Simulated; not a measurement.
The system is CaMg.

```
CELL_PARAMETERS angstrom
3.68740 0.00000 0.00000
-1.84370 3.19338 0.00000
0.00000 0.00000 16.78171
ATOMIC_POSITIONS crystal
Ca 0.66667 0.33333 0.19423
Ca 0.66667 0.33333 0.80577
Ca 0.00000 0.00000 0.00000
Mg 0.00000 0.00000 0.35762
Mg 0.66667 0.33333 0.50000
Mg 0.00000 0.00000 0.64238
```

The cell comes from a database or a generator and needn't be the stable form of this composition.

```yaml
Program: an electronic-structure code
Task: single point
Functional: PBE
Potentials_or_basis: built-in PAW
Cutoff: "420 eV (not typed: the program's choice for these potentials)"
k_mesh: 8 × 8 × 2
Occupations: fermi-dirac, width 0.05 eV
Spin: no spin polarisation
```

On this cell: pressure 0.0 GPa; largest force 0.029 eV/Å; band gap on the k mesh none (metal or under the smearing width).

The same run follows on a disturbed copy (atoms moved at random, drawn with an rms of 0.05 Å):

```
Ca Mg
1.0
     3.68740    0.00000    0.00000
    -1.84370    3.19338    0.00000
     0.00000    0.00000   16.78171
Ca Mg
3 3
Direct
  0.66446 0.33598 0.19270
  0.67625 0.34857 0.80355
  0.00110 0.99474 0.00071
  0.01792 0.00971 0.35712
  0.67332 0.33819 0.50354
  0.01146 0.99262 0.64141
```

Q: What changes?

A: The energy (extrapolated to zero smearing) moves by +2.2 meV/atom; pressure 0.0 GPa; largest force 0.199 eV/Å; band gap on the k mesh none (metal or under the smearing width).

Forces in eV/Å, atoms in the order of the input:
```
Ca   0.029  0.005  0.064
Ca   0.019 -0.041  0.075
Ca  -0.005  0.014 -0.078
Mg  -0.036 -0.017  0.030
Mg   0.031 -0.014 -0.196
Mg  -0.037  0.052  0.105
```

Stress tensor (GPa, compression positive):
```
-0.11  0.12 -0.02
 0.12  0.06 -0.02
-0.02 -0.02  0.15
```

Of two timed runs behind this (PBE single point; inputs of 6 atoms), the shorter needed 12 s of wall time and the longer 29 s, on 2 threads of Intel Xeon at 2.5 GHz (Skylake/Cascade Lake). Launch command: `dft run input.yaml --threads 2 --pin off --max-ram 5120MiB --backend cpu --events-out ev --progress --plain --runs-dir out`. The hosts were shared with other jobs. The program was a development build.
